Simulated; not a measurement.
# Li6Br3N: which structure is lowest, part 2 of 4

Aim: relax 2 candidate structures of Li6Br3N by the same steps and rank them by energy.

DFT PBEsol, scalar-relativistic, plane waves, PAW. The steps go on from the part before.

**3. Coarse relaxation (candidate A)**

Changes to input.yaml since step 2:

```diff
@@ -29 +29,6 @@
   eigenvalues: true
+relax:
+  adjacent_minimum: "off"
+  f_tol: 0.04
+  max_steps: 70
+  cell: { stress_tol: 0.4 }
```

Launch:

```console
$ dft run input.yaml --threads 1 --pin off --max-ram 2560MiB --backend cpu --events-out ev --progress --plain --runs-dir out
```

What it wrote:

```text
Warning: RAYON_NUM_THREADS=1 ignored (pool sized by the plan → 1); use --threads N
Engine: dft, aarch64-unknown-linux-gnu
Pseudopotentials: kind: paw
Pseudopotential: Li, paw, valence charge 3, recommended cutoff 420 eV (normal), Li.paw
Pseudopotential: Br, paw, valence charge 7, recommended cutoff 420 eV (normal), Br.paw
Pseudopotential: N, paw, valence charge 5, recommended cutoff 420 eV (normal), N.paw
Functional definition: PBEsol
  exchange = pbesol_x
  correlation = pbesol_c
Crystal: 10 atoms, lattice volume = 175.945 Å³
Basis set: ecut = 420 eV, 3479 PW (Γ), exchange–correlation on 90×90×90 points (8 copies of the dense FFT grid, shifted against one another)
Bands: 32, of which v1, the nominal top of the filled ones, is band 22 counted from 1 (21 counted from 0)
Symmetry: 48 space group operations
Space group: Fm-3m (ITA 225), of the structure as read, at distance tolerance 5.6e-5 Å
k-points: 8 of 64
Non-local potential: Li, projectors of the file, l = 0: 3, l = 1: 2, l = 2: 1
Non-local potential: Br, projectors of the file, l = 0: 2, l = 1: 2, l = 2: 2
Non-local potential: N, projectors of the file, l = 0: 2, l = 1: 2, l = 2: 1
PAW form: soft (Blöchl's): semilocal exchange-correlation on the pseudo side does not see the compensation charge
PAW frozen core: Br, regenerated for the run's functional, and the local potential with it (the file was generated under x = pbe(κ = 0.804, μ = 0.2195149727645171), c = pbe(β = 0.06672455060314922))
PAW frozen core: N, regenerated for the run's functional, and the local potential with it (the file was generated under x = pbe(κ = 0.804, μ = 0.2195149727645171), c = pbe(β = 0.06672455060314922))
PAW one-centre angular grid: Li, 110 points (default); XC on 64 Gauss nodes
PAW one-centre angular grid: Br, 110 points (default); XC on 64 Gauss nodes
PAW one-centre angular grid: N, 110 points (default); XC on 64 Gauss nodes
Initial density: superposition of atomic densities (neutral atoms: chi_scale 0, normalization atom), corrected by the library's trained network
Initial wavefunctions: pseudopotential atomic-orbital guess
Functional: x = pbesol(κ = 0.804, μ = 0.12345679012345678), c = pbesol(β = 0.046)
SCF iter   1: F=—  HF=-9796.791098 eV  |F-HF|=—  |Δ(HF+E_count)|=         —  Δρ=7.56e-3  dr2=3.17e-1  ethr=1.77e-3  ⟨swp⟩=9.1  Hψ=1449  notcnv=0  defer=1
preconditioner: auto → Resta (q_TF=auto, 2.166 Å⁻¹)  ε∞=3.4  [insulator: Δε(μ)=3.133 eV  Ē_g=10.244 eV  σ=0.100 eV  W_gap=1.00  n_scr=26 (ndim 8)  ℏωp=15.8 eV  f_vac=0.000  D(μ)=0.00/eV (n_scr^D=0)  ε∞_Penn≈3.4]
SCF iter   2: F=—  HF=-9796.704943 eV  |F-HF|=—  |Δ(HF+E_count)|=   8.62e-2  Δρ=3.92e-3  dr2=9.10e-2  ethr=7.21e-4  ⟨swp⟩=2.0  Hψ=373  notcnv=0  defer=10
SCF iter   3: F=—  HF=-9796.681185 eV  |F-HF|=—  |Δ(HF+E_count)|=   2.38e-2  Δρ=1.47e-3  dr2=8.81e-3  ethr=2.07e-4  ⟨swp⟩=2.1  Hψ=346  notcnv=0  defer=10
SCF iter   4: F=—  HF=-9796.681025 eV  |F-HF|=—  |Δ(HF+E_count)|=   1.60e-4  Δρ=9.74e-4  dr2=1.50e-3  ethr=2.00e-5  ⟨swp⟩=2.0  Hψ=395  notcnv=0  defer=13
SCF iter   5: F=—  HF=-9796.680691 eV  |F-HF|=—  |Δ(HF+E_count)|=   3.34e-4  Δρ=2.13e-4  dr2=5.97e-5  ethr=3.41e-6  ⟨swp⟩=2.0  Hψ=346  notcnv=0  defer=16
SCF iter   6: F=—  HF=-9796.680797 eV  |F-HF|=—  |Δ(HF+E_count)|=   1.06e-4  Δρ=3.40e-5  dr2=2.50e-6  ethr=1.36e-7  ⟨swp⟩=2.0  Hψ=354  notcnv=0  defer=16
SCF iter   7: F=—  HF=-9796.680798 eV  |F-HF|=—  |Δ(HF+E_count)|=   1.70e-6  Δρ=7.52e-6  dr2=1.19e-7  ethr=5.68e-9  ⟨swp⟩=2.0  Hψ=360  notcnv=0  defer=16
SCF iter   8: F=-9796.680799 eV  HF=-9796.680799 eV  |F-HF|=2.68e-9  |Δ(HF+E_count)|=   5.46e-8  Δρ=1.59e-6  dr2=3.84e-9  ethr=2.27e-10  ⟨swp⟩=11.5  Hψ=1128  notcnv=0
SCF 1 converged in 8 iterations: F = -9796.680799 eV  dr2 = 3.84e-9
relax step   1: F+E_penalty+E_count = -9796.68079853 eV  Δ(F+E_penalty+E_count) = +0.000e0 eV  max|allowed force component| = 1.736e1 eV/Å  Δτ_max = 0.0000 Å  P = +35.151 GPa  Ω = 175.945 Å³  (8 SCF iters, dr2 threshold 1.00e-7 eV, accepted)
Crystal: 10 atoms, lattice volume = 152.138 Å³
Basis set: ecut = 420 eV, 2975 PW (Γ), exchange–correlation on 90×90×90 points (8 copies of the dense FFT grid, shifted against one another)
Initial density: handed on by an earlier stage of this run
Initial wavefunctions: those handed on with the density
SCF iter   1: F=—  HF=-9807.612542 eV  |F-HF|=—  |Δ(HF+E_count)|=         —  Δρ=3.86e-2  dr2=1.80e0  ethr=3.10e-3  ⟨swp⟩=7.1  Hψ=1189  notcnv=0
preconditioner: auto → Resta (q_TF=auto, 2.219 Å⁻¹)  ε∞=3.5  [insulator: Δε(μ)=2.978 eV  Ē_g=10.667 eV  σ=0.100 eV  W_gap=1.00  n_scr=26 (ndim 8)  ℏωp=17.0 eV  f_vac=0.000  D(μ)=0.00/eV (n_scr^D=0)  ε∞_Penn≈3.5]
SCF iter   2: F=—  HF=-9807.250961 eV  |F-HF|=—  |Δ(HF+E_count)|=   3.62e-1  Δρ=9.83e-3  dr2=1.81e-1  ethr=3.10e-3  ⟨swp⟩=2.0  Hψ=487  notcnv=0  defer=14
SCF iter   3: F=—  HF=-9807.230660 eV  |F-HF|=—  |Δ(HF+E_count)|=   2.03e-2  Δρ=5.94e-3  dr2=5.80e-2  ethr=4.11e-4  ⟨swp⟩=2.0  Hψ=325  notcnv=0  defer=16
SCF iter   4: F=—  HF=-9807.219203 eV  |F-HF|=—  |Δ(HF+E_count)|=   1.15e-2  Δρ=8.07e-4  dr2=1.68e-3  ethr=1.32e-4  ⟨swp⟩=2.8  Hψ=449  notcnv=0  defer=16
SCF iter   5: F=—  HF=-9807.219175 eV  |F-HF|=—  |Δ(HF+E_count)|=   2.86e-5  Δρ=2.10e-4  dr2=5.34e-5  ethr=3.81e-6  ⟨swp⟩=2.4  Hψ=450  notcnv=0  defer=16
SCF iter   6: F=—  HF=-9807.219277 eV  |F-HF|=—  |Δ(HF+E_count)|=   1.02e-4  Δρ=3.05e-5  dr2=1.54e-6  ethr=1.21e-7  ⟨swp⟩=2.0  Hψ=326  notcnv=0  defer=16
SCF iter   7: F=-9807.219277 eV  HF=-9807.219277 eV  |F-HF|=2.73e-8  |Δ(HF+E_count)|=   5.76e-7  Δρ=7.15e-6  dr2=9.54e-8  ethr=2.27e-9  ⟨swp⟩=10.6  Hψ=1263  notcnv=0
SCF 2 converged in 7 iterations: F = -9807.219277 eV  dr2 = 9.54e-8
relax step   2: F+E_penalty+E_count = -9807.21927746 eV  Δ(F+E_penalty+E_count) = -1.054e1 eV  max|allowed force component| = 9.821e0 eV/Å  Δτ_max = 0.1935 Å  P = +26.592 GPa  Ω = 152.138 Å³  energy of the carried Pulay correction = +9.472e-3 eV  (7 SCF iters, dr2 threshold 1.00e-6 eV, accepted)
Crystal: 10 atoms, lattice volume = 157.172 Å³
Basis set: ecut = 420 eV, 3119 PW (Γ), exchange–correlation on 90×90×90 points (8 copies of the dense FFT grid, shifted against one another)
SCF iter   1: F=—  HF=-9815.048342 eV  |F-HF|=—  |Δ(HF+E_count)|=         —  Δρ=6.11e-2  dr2=8.48e0  ethr=3.10e-3  ⟨swp⟩=7.2  Hψ=1063  notcnv=0
preconditioner: auto → Resta (q_TF=auto, 2.207 Å⁻¹)  ε∞=3.4  [insulator: Δε(μ)=1.274 eV  Ē_g=10.725 eV  σ=0.100 eV  W_gap=1.00  n_scr=26 (ndim 8)  ℏωp=16.8 eV  f_vac=0.000  D(μ)=0.00/eV (n_scr^D=0)  ε∞_Penn≈3.4]
SCF iter   2: F=—  HF=-9813.631378 eV  |F-HF|=—  |Δ(HF+E_count)|=    1.42e0  Δρ=2.04e-2  dr2=1.14e0  ethr=3.10e-3  ⟨swp⟩=2.1  Hψ=476  notcnv=0  defer=24
SCF iter   3: F=—  HF=-9813.393018 eV  |F-HF|=—  |Δ(HF+E_count)|=   2.38e-1  Δρ=3.30e-3  dr2=4.99e-2  ethr=2.59e-3  ⟨swp⟩=2.2  Hψ=470  notcnv=0  defer=21
SCF iter   4: F=—  HF=-9813.377216 eV  |F-HF|=—  |Δ(HF+E_count)|=   1.58e-2  Δρ=1.94e-3  dr2=9.72e-3  ethr=1.13e-4  ⟨swp⟩=2.8  Hψ=530  notcnv=0  defer=20
SCF iter   5: F=—  HF=-9813.374940 eV  |F-HF|=—  |Δ(HF+E_count)|=   2.28e-3  Δρ=5.10e-4  dr2=6.12e-4  ethr=2.21e-5  ⟨swp⟩=2.0  Hψ=260  notcnv=0  defer=20
SCF iter   6: F=—  HF=-9813.374938 eV  |F-HF|=—  |Δ(HF+E_count)|=   1.66e-6  Δρ=5.43e-5  dr2=7.37e-6  ethr=1.39e-6  ⟨swp⟩=2.0  Hψ=343  notcnv=0  defer=20
SCF iter   7: F=-9813.374938 eV  HF=-9813.374938 eV  |F-HF|=3.43e-8  |Δ(HF+E_count)|=   5.30e-7  Δρ=7.29e-6  dr2=1.02e-7  ethr=2.27e-9  ⟨swp⟩=11.6  Hψ=1418  notcnv=0
SCF 3 converged in 7 iterations: F = -9813.374938 eV  dr2 = 1.02e-7
relax step   3: F+E_penalty+E_count = -9813.37493845 eV  Δ(F+E_penalty+E_count) = -6.156e0 eV  max|allowed force component| = 4.503e0 eV/Å  Δτ_max = 0.1400 Å  P = +12.860 GPa  Ω = 157.172 Å³  energy of the carried Pulay correction = +7.356e-3 eV  (7 SCF iters, dr2 threshold 1.00e-6 eV, accepted)
Crystal: 10 atoms, lattice volume = 173.462 Å³
Basis set: ecut = 420 eV, 3383 PW (Γ), exchange–correlation on 90×90×90 points (8 copies of the dense FFT grid, shifted against one another)
SCF iter   1: F=—  HF=-9820.283068 eV  |F-HF|=—  |Δ(HF+E_count)|=         —  Δρ=8.86e-2  dr2=2.63e1  ethr=3.10e-3  ⟨swp⟩=6.9  Hψ=1107  notcnv=0
preconditioner: auto → Resta (q_TF=auto, 2.171 Å⁻¹)  ε∞=4.2  [insulator: Δε(μ)=0.205 eV  Ē_g=8.052 eV  σ=0.100 eV  W_gap=0.85  n_scr=26 (ndim 8)  ℏωp=14.4 eV  f_vac=0.000  D(μ)=1.37/eV (n_scr^D=0)  ε∞_Penn≈4.2]
SCF iter   2: F=—  HF=-9816.966451 eV  |F-HF|=—  |Δ(HF+E_count)|=    3.32e0  Δρ=2.79e-2  dr2=2.80e0  ethr=3.10e-3  ⟨swp⟩=2.4  Hψ=479  notcnv=0  defer=28
SCF iter   3: F=—  HF=-9816.502116 eV  |F-HF|=—  |Δ(HF+E_count)|=   4.64e-1  Δρ=4.93e-3  dr2=1.62e-1  ethr=3.10e-3  ⟨swp⟩=2.0  Hψ=465  notcnv=0  defer=29
SCF iter   4: F=—  HF=-9816.450793 eV  |F-HF|=—  |Δ(HF+E_count)|=   5.13e-2  Δρ=2.85e-3  dr2=2.01e-2  ethr=3.68e-4  ⟨swp⟩=2.0  Hψ=441  notcnv=0  defer=33
SCF iter   5: F=—  HF=-9816.446510 eV  |F-HF|=—  |Δ(HF+E_count)|=   4.28e-3  Δρ=7.49e-4  dr2=1.58e-3  ethr=4.57e-5  ⟨swp⟩=2.0  Hψ=255  notcnv=0  defer=33
SCF iter   6: F=—  HF=-9816.446475 eV  |F-HF|=—  |Δ(HF+E_count)|=   3.58e-5  Δρ=1.10e-4  dr2=4.15e-5  ethr=3.58e-6  ⟨swp⟩=2.0  Hψ=327  notcnv=0  defer=33
SCF iter   7: F=—  HF=-9816.446508 eV  |F-HF|=—  |Δ(HF+E_count)|=   3.31e-5  Δρ=2.47e-5  dr2=3.37e-6  ethr=9.43e-8  ⟨swp⟩=2.0  Hψ=350  notcnv=0  defer=33
SCF iter   8: F=-9816.446507 eV  HF=-9816.446507 eV  |F-HF|=2.15e-7  |Δ(HF+E_count)|=   4.05e-7  Δρ=6.93e-6  dr2=3.11e-7  ethr=2.27e-9  ⟨swp⟩=12.2  Hψ=1389  notcnv=0
SCF 4 converged in 8 iterations: F = -9816.446507 eV  dr2 = 3.11e-7
relax step   4: F+E_penalty+E_count = -9816.44650704 eV  Δ(F+E_penalty+E_count) = -3.072e0 eV  max|allowed force component| = 3.535e-1 eV/Å  Δτ_max = 0.2000 Å  P = +0.812 GPa  Ω = 173.462 Å³  energy of the carried Pulay correction = +9.275e-4 eV  (8 SCF iters, dr2 threshold 1.00e-6 eV, accepted)
Crystal: 10 atoms, lattice volume = 178.491 Å³
iter 1 solved again at ethr=1.36e-3 eV; its pass at ethr=3.10e-3 eV (dr2=5.98e-1 eV) is discarded
SCF iter   1: F=—  HF=-9816.577854 eV  |F-HF|=—  |Δ(HF+E_count)|=         —  Δρ=1.36e-2  dr2=5.92e-1  ethr=1.36e-3  ⟨swp⟩=1.0  Hψ=1326  notcnv=0
preconditioner: auto → Resta (q_TF=auto, 2.160 Å⁻¹)  ε∞=3.9  [insulator: Δε(μ)=1.562 eV  Ē_g=8.376 eV  σ=0.100 eV  W_gap=1.00  n_scr=26 (ndim 8)  ℏωp=14.2 eV  f_vac=0.000  D(μ)=0.00/eV (n_scr^D=0)  ε∞_Penn≈3.9]
SCF iter   2: F=—  HF=-9816.482179 eV  |F-HF|=—  |Δ(HF+E_count)|=   9.57e-2  Δρ=3.56e-3  dr2=6.50e-2  ethr=1.34e-3  ⟨swp⟩=2.0  Hψ=389  notcnv=0
SCF iter   3: F=—  HF=-9816.467937 eV  |F-HF|=—  |Δ(HF+E_count)|=   1.42e-2  Δρ=9.58e-4  dr2=5.18e-3  ethr=1.48e-4  ⟨swp⟩=1.5  Hψ=327  notcnv=0  defer=1
SCF iter   4: F=—  HF=-9816.465832 eV  |F-HF|=—  |Δ(HF+E_count)|=   2.10e-3  Δρ=2.53e-4  dr2=1.44e-4  ethr=1.18e-5  ⟨swp⟩=2.2  Hψ=340  notcnv=0  defer=1
SCF iter   5: F=—  HF=-9816.465887 eV  |F-HF|=—  |Δ(HF+E_count)|=   5.44e-5  Δρ=2.96e-5  dr2=3.30e-6  ethr=3.27e-7  ⟨swp⟩=2.0  Hψ=326  notcnv=0  defer=1
SCF iter   6: F=-9816.465887 eV  HF=-9816.465887 eV  |F-HF|=5.72e-8  |Δ(HF+E_count)|=   4.40e-7  Δρ=7.56e-6  dr2=1.25e-7  ethr=2.27e-9  ⟨swp⟩=10.4  Hψ=1323  notcnv=0
SCF 5 converged in 6 iterations: F = -9816.465887 eV  dr2 = 1.25e-7
relax step   5: F+E_penalty+E_count = -9816.46588700 eV  Δ(F+E_penalty+E_count) = -1.938e-2 eV  max|allowed force component| = 1.639e-1 eV/Å  Δτ_max = 0.0419 Å  P = -0.766 GPa  Ω = 178.491 Å³  energy of the carried Pulay correction = -9.374e-4 eV  (6 SCF iters, dr2 threshold 1.00e-6 eV, accepted)
Crystal: 10 atoms, lattice volume = 175.671 Å³
iter 1 solved again at ethr=1.65e-4 eV; its pass at ethr=3.10e-3 eV (dr2=7.28e-2 eV) is discarded
SCF iter   1: F=—  HF=-9816.496618 eV  |F-HF|=—  |Δ(HF+E_count)|=         —  Δρ=4.73e-3  dr2=7.22e-2  ethr=1.65e-4  ⟨swp⟩=1.9  Hψ=1082  notcnv=0
preconditioner: auto → Resta (q_TF=auto, 2.166 Å⁻¹)  ε∞=3.2  [insulator: Δε(μ)=2.392 eV  Ē_g=10.777 eV  σ=0.100 eV  W_gap=1.00  n_scr=26 (ndim 8)  ℏωp=15.8 eV  f_vac=0.000  D(μ)=0.00/eV (n_scr^D=0)  ε∞_Penn≈3.2]
SCF iter   2: F=—  HF=-9816.484317 eV  |F-HF|=—  |Δ(HF+E_count)|=   1.23e-2  Δρ=3.02e-3  dr2=1.40e-2  ethr=1.64e-4  ⟨swp⟩=2.0  Hψ=423  notcnv=0
SCF iter   3: F=—  HF=-9816.481486 eV  |F-HF|=—  |Δ(HF+E_count)|=   2.83e-3  Δρ=6.04e-4  dr2=1.32e-3  ethr=3.18e-5  ⟨swp⟩=2.0  Hψ=424  notcnv=0
SCF iter   4: F=—  HF=-9816.480887 eV  |F-HF|=—  |Δ(HF+E_count)|=   5.99e-4  Δρ=1.24e-4  dr2=3.36e-5  ethr=2.99e-6  ⟨swp⟩=2.0  Hψ=327  notcnv=0
SCF iter   5: F=—  HF=-9816.480923 eV  |F-HF|=—  |Δ(HF+E_count)|=   3.62e-5  Δρ=2.48e-5  dr2=3.41e-6  ethr=7.63e-8  ⟨swp⟩=2.0  Hψ=334  notcnv=0
SCF iter   6: F=-9816.480922 eV  HF=-9816.480922 eV  |F-HF|=1.64e-11  |Δ(HF+E_count)|=   7.87e-7  Δρ=4.22e-6  dr2=5.66e-8  ethr=2.27e-9  ⟨swp⟩=8.8  Hψ=1183  notcnv=0
SCF 6 converged in 6 iterations: F = -9816.480922 eV  dr2 = 5.66e-8
relax step   6: F+E_penalty+E_count = -9816.48092195 eV  Δ(F+E_penalty+E_count) = -1.503e-2 eV  max|allowed force component| = 2.514e-3 eV/Å  Δτ_max = 0.0123 Å  P = -0.106 GPa  Ω = 175.671 Å³  energy of the carried Pulay correction = +1.018e-4 eV  (6 SCF iters, dr2 threshold 1.00e-6 eV, accepted)
Initial wavefunctions: pseudopotential atomic-orbital guess (no wavefunctions were taken with the density)
iter 1 solved again at ethr=1.59e-6 eV; its pass at ethr=3.10e-3 eV (dr2=6.99e-4 eV) is discarded
SCF iter   1: F=—  HF=-9816.480855 eV  |F-HF|=—  |Δ(HF+E_count)|=         —  Δρ=4.40e-6  dr2=5.77e-8  ethr=1.59e-6  ⟨swp⟩=3.4  Hψ=2054  notcnv=0
eigensolver tolerance schedule: the retry pair's looser diagonalisation over-reported the residual by 12114.25 of it (diagonalisation noise at an unbounded share of the residual, at the tolerance the schedule requests for it); recorded, not acted on — ethr = c·dr2/N_el stays at c = 1.0e-1
preconditioner: auto → Resta (q_TF=auto, 2.166 Å⁻¹)  ε∞=3.2  [insulator: Δε(μ)=2.188 eV  Ē_g=10.754 eV  σ=0.100 eV  W_gap=1.00  n_scr=26 (ndim 8)  ℏωp=15.8 eV  f_vac=0.000  D(μ)=0.00/eV (n_scr^D=0)  ε∞_Penn≈3.2]
SCF iter   2: F=—  HF=-9816.480902 eV  |F-HF|=—  |Δ(HF+E_count)|=   4.72e-5  Δρ=2.88e-6  dr2=2.22e-8  ethr=1.31e-10  ⟨swp⟩=3.2  Hψ=586  notcnv=0
SCF iter   3: F=—  HF=-9816.480902 eV  |F-HF|=—  |Δ(HF+E_count)|=   1.09e-8  Δρ=2.58e-6  dr2=1.59e-8  ethr=5.05e-11  ⟨swp⟩=2.0  Hψ=360  notcnv=0
SCF iter   4: F=-9816.480902 eV  HF=-9816.480902 eV  |F-HF|=3.13e-10  |Δ(HF+E_count)|=   2.12e-9  Δρ=5.77e-7  dr2=5.41e-10  ethr=1.45e-11  ⟨swp⟩=6.1  Hψ=1146  notcnv=0
SCF 7 converged in 4 iterations: F = -9816.480902 eV  dr2 = 5.41e-10
relax step   7: F+E_penalty+E_count = -9816.48090207 eV  Δ(F+E_penalty+E_count) = +1.988e-5 eV  max|allowed force component| = 2.409e-3 eV/Å  Δτ_max = 0.0000 Å  P = -0.102 GPa  Ω = 175.671 Å³  stress off target by 1.02e-1 GPa  SCF on the basis re-selected at this cell (its energy is not comparable with the rows above)  (4 SCF iters)
basis re-selected at this cell: Δ(F+E_penalty+E_count) = +1.988e-5 eV, ΔP = +0.004 GPa vs the last step (what re-selecting the basis moved, of the pressure what is left beyond the Pulay correction that the steps carried, after the strain that the cell walked since its last selection, with what the two solves' SCF thresholds leave and, on support functions, any second-order correction that the steps lacked; it is no measure of the basis error at this ecutwfc). This SCF's stress stands 1.02e-1 GPa from its target on what of the cell is left free (relax.cell.stress_tol is 4.00e-1 GPa) and its largest allowed force component is 2.41e-3 eV/Å (relax.f_tol is 4.00e-2 eV/Å): within both
SCF converged after 4 iterations
Free energy (F): -9816.480902 eV
Harris-Foulkes:  -9816.480902 eV  (|F-HF|=3.13e-10)
Internal energy: -9816.480902 eV  (E = F + TS)
E sigma→0 (E₀):  -9816.480902 eV
Fermi energy:    4.270864 eV
--- Per-component energies (eV) ---
  E_band       = -565.094485
  E_kinetic    = 664.686229
  E_local      = -1673.734129  (includes V_loc(G=0)·N_el)
  E_nonlocal   = 59.189419
  E_hartree    = 491.194135
  E_xc         = -910.376249
  E_vxc        = -473.544225  (∫ρ·V_xc dr)
  E_paw        = -6848.476612  (= ΣΔE_a)
  E_vpaw       = -124.080324  (= ΣTr[D̂ρ^β])
  E_aug_tail   = 0.000072  (compensation charges beyond the density's cutoff)
  E_ewald      = -1599.268676
  E_core_change = 0.304910  (= ΣΔE_core)
  E_smearing   = -0.000000  (= −TS)
  E_closure    = -0.000000  (closes the sum)
  Σ components = -9816.480902   (vs F -9816.480902, Δ=0.00e0)
--- Forces (eV/Å), atoms counted from 1 ---
  atom   1  Li     0.00240899     0.00000000     0.00000000
  atom   2  Li    -0.00000000     0.00240899     0.00000000
  atom   3  Li    -0.00240899    -0.00000000    -0.00000000
  atom   4  Li     0.00000000    -0.00240899     0.00000000
  atom   5  Li     0.00000000     0.00000000     0.00240899
  atom   6  Li    -0.00000000    -0.00000000    -0.00240899
  atom   7  Br     0.00000000    -0.00000000    -0.00000000
  atom   8  Br    -0.00000000     0.00000000     0.00000000
  atom   9  Br    -0.00000000     0.00000000     0.00000000
  atom  10  N      0.00000000    -0.00000000    -0.00000000
  max |Σ_I F_I| component: 1.37e-18 eV/Å
--- Stress (GPa, compression-positive) ---
       -0.101889       0.000000       0.000000
        0.000000      -0.101889       0.000000
        0.000000       0.000000      -0.101889
  P = ⅓ Tr σ = -0.1019 GPa (-1.019 kbar)
--- Band table (eV; the first three rows and the last of 8) ---
  k-point 0: bands = ["-41.0815", "-41.0491", "-41.0491", "-41.0491", "-41.0336", "-41.0336", "-12.6545", "-11.4763", "-11.3749", "-7.3974", "-1.2107", "-1.2107", "-1.2107", "-0.3526", "-0.3526", "-0.3526", "0.6134", "0.6134", "0.6134", "3.0476", "3.0476", "3.0476", "5.3610", "7.4226", "7.4226", "8.9482", "8.9482", "8.9482", "9.7295", "9.7295", "9.7295", "11.7941"]
  k-point 1: bands = ["-41.0809", "-41.0497", "-41.0488", "-41.0488", "-41.0339", "-41.0339", "-12.6348", "-11.4796", "-11.4012", "-7.4068", "-1.3036", "-1.2987", "-1.2987", "-0.2090", "-0.2090", "0.0463", "0.4230", "0.5878", "0.5878", "2.9492", "3.0638", "3.0638", "6.1535", "7.7953", "7.7953", "7.7986", "8.6875", "8.6875", "9.1746", "9.6851", "9.6851", "10.2939"]
  k-point 2: bands = ["-41.0803", "-41.0503", "-41.0486", "-41.0486", "-41.0341", "-41.0341", "-12.6143", "-11.4665", "-11.4448", "-7.4158", "-1.3681", "-1.3681", "-1.2999", "-0.0866", "-0.0866", "0.0422", "0.5675", "0.5689", "0.5689", "2.9047", "3.0803", "3.0803", "7.1900", "7.5190", "8.4198", "8.4198", "8.4331", "8.5671", "8.5671", "8.7450", "8.7450", "8.7688"]
  k-point 7: bands = ["-41.0800", "-41.0492", "-41.0491", "-41.0491", "-41.0346", "-41.0339", "-12.6010", "-11.4652", "-11.4652", "-7.4212", "-1.5762", "-1.3128", "-1.3128", "-0.4677", "0.4054", "0.4054", "0.4646", "0.6489", "0.6555", "2.9366", "2.9366", "3.0864", "6.6951", "6.6951", "8.1038", "8.1630", "9.0654", "9.0654", "9.1303", "9.2067", "9.2166", "9.2166"]
--- Relaxed structure (6 steps of the walk, 6 accepted, 1 SCFs on fresh bases) ---
  F+E_penalty+E_count = -9816.48090207 eV   max|allowed force component| = 2.409e-3 eV/Å   (the final SCF, on the basis selected at the relaxed cell)
  cell:  # Å, volume = 175.6712 Å³
    - [8.745729637022926e-34, 4.4451883983766285, 4.4451883983766285]
    - [4.4451883983766285, -3.3557814084755604e-34, 4.4451883983766285]
    - [4.4451883983766285, 4.4451883983766285, 1.961718232664802e-33]
  atoms:
    - { symbol: Li, position: [0.7123083133189692, 0.2876916866810307, 0.2876916866810307] }
    - { symbol: Li, position: [0.2876916866810307, 0.7123083133189692, 0.2876916866810307] }
    - { symbol: Li, position: [0.2876916866810306, 0.7123083133189693, 0.7123083133189692] }
    - { symbol: Li, position: [0.7123083133189693, 0.2876916866810306, 0.7123083133189692] }
    - { symbol: Li, position: [0.2876916866810307, 0.2876916866810307, 0.7123083133189692] }
    - { symbol: Li, position: [0.7123083133189693, 0.7123083133189693, 0.2876916866810306] }
    - { symbol: Br, position: [0.24999999999999997, 0.24999999999999997, 0.24999999999999997] }
    - { symbol: Br, position: [0.75, 0.75, 0.75] }
    - { symbol: Br, position: [6.045691709418751e-19, -5.850669396210012e-20, -6.045691709418847e-19] }
    - { symbol: N, position: [0.49999999999999994, 0.49999999999999994, 0.49999999999999994] }
```

Wall time 19 s (1 thread of Arm Neoverse V2, shared host); peak memory 0.42 GiB.

Relaxation path:

| step | energy from step 1 (eV/cell) | largest force component (eV/Å) | pressure (GPa) | volume (Å³) |
| --- | --- | --- | --- | --- |
| 1 | 0.0000 | 17.3607 | 35.15 | 175.95 |
| 2 | -10.5385 | 9.8214 | 26.59 | 152.14 |
| 3 | -16.6941 | 4.5032 | 12.86 | 157.17 |
| 4 | -19.7657 | 0.3535 | 0.81 | 173.46 |
| 5 | -19.7851 | 0.1639 | -0.77 | 178.49 |
| 6 | -19.8001 | 0.0025 | -0.11 | 175.67 |
| 7 | -19.8001 | 0.0024 | -0.10 | 175.67 |

Step 1 is the start. Step 7 repeats the geometry before it on a plane-wave basis chosen anew for that cell, so its energy need not be comparable with the rows above.

Lengths and angles in the start's conventional setting:

|  | before | after | change |
| --- | --- | --- | --- |
| a (Å) | 8.895 | 8.890 | -0.1 % |
| b (Å) | 8.895 | 8.890 | -0.1 % |
| c (Å) | 8.895 | 8.890 | -0.1 % |
| volume (Å³/atom) | 17.59 | 17.57 | -0.2 % |
| shortest distance (Å) | 1.325 | 1.888 | +42.4 % |
| space group (0.01 Å) | Fm-3m | Fm-3m | same |

Forces and stress were held to the start's 48 operations: a distortion of lower symmetry was not tested.

(Part 2 of 4 ends here.)
